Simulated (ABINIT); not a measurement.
Runs of ABINIT 10.8.3 (patched build) on CuO2. The structure is orthorhombic, space group Cmcm (No. 63). Conventional cell: a = 2.825 Å, b = 10.421 Å, c = 4.343 Å, α = 90.00°, β = 90.00°, γ = 90.00°. Cu (site symmetry m2m) is surrounded by 4 O at 1.86 to 1.90 Å. O (site symmetry m2m) is surrounded by 2 Cu at 1.90 Å. Around O (site symmetry m2m) lie 2 Cu at 1.86 Å. The cell comes from a database or a generator and needn't be the stable form of this composition.

```csv
task,level,potentials or basis,cell,k mesh,cutoff (eV),cell freedom (optcell),cutoff smearing ecutsm (Ha),optimiser (ionmov),force stop (Ha/bohr),fine-grid cutoff,mesh quality,gap on the mesh (eV),pressure (GPa),largest force (eV/Å)
relaxation of cell and atoms,LDA,JTH PAW LDA v2.0,relaxed,5 × 5 × 3,707,2,0.5,2,5e-05,1306.15 eV,coarse,none,0.0,-
band structure,PBE,JTH PAW PBE v2.0,as given,10 × 10 × 6,707,-,-,-,-,1306.15 eV,not flagged,none,-1.7,(b)
band structure,LDA,JTH PAW LDA v2.0,as given,10 × 10 × 6,707,-,-,-,-,1306.15 eV,not flagged,none,(a),0.74
band structure,r2SCAN,JTH PAW PBE v2.0,as given,5 × 5 × 3,844,-,-,-,-,1442.2 eV,coarse,none,-8.4,0.59
```

Alike in all rows: no spin polarisation; smearing fermi-dirac 0.05 eV.

Problem. Fill in the values left out.

Solution. (a) -14.8; (b) 0.21.

Caveats: some runs use coarse meshes; the run has no spin polarisation; semilocal functionals often make such compounds metallic where correlation or magnetic order opens a gap, which also shifts bond lengths; the atomic spheres overlap (some runs); the PAW data sets were made with another functional, which shifts forces and pressure a little (some runs).

A gap of «none» marks a metal or a gap under the smearing width.

Wall time of the runs with 6 atoms in the input: LDA band structure, 3.5 min; PBE band structure, 3.8 min; r2SCAN band structure, 11 min; LDA cell relaxation, 17 min. They ran on 4 MPI ranks of AMD EPYC 9R45 (Zen 5). Launch command: `mpirun --bind-to none -np 4 abinit run.abi > log 2>&1`. This isn't a like-for-like benchmark. The hosts were shared with other jobs, which can slow a run.
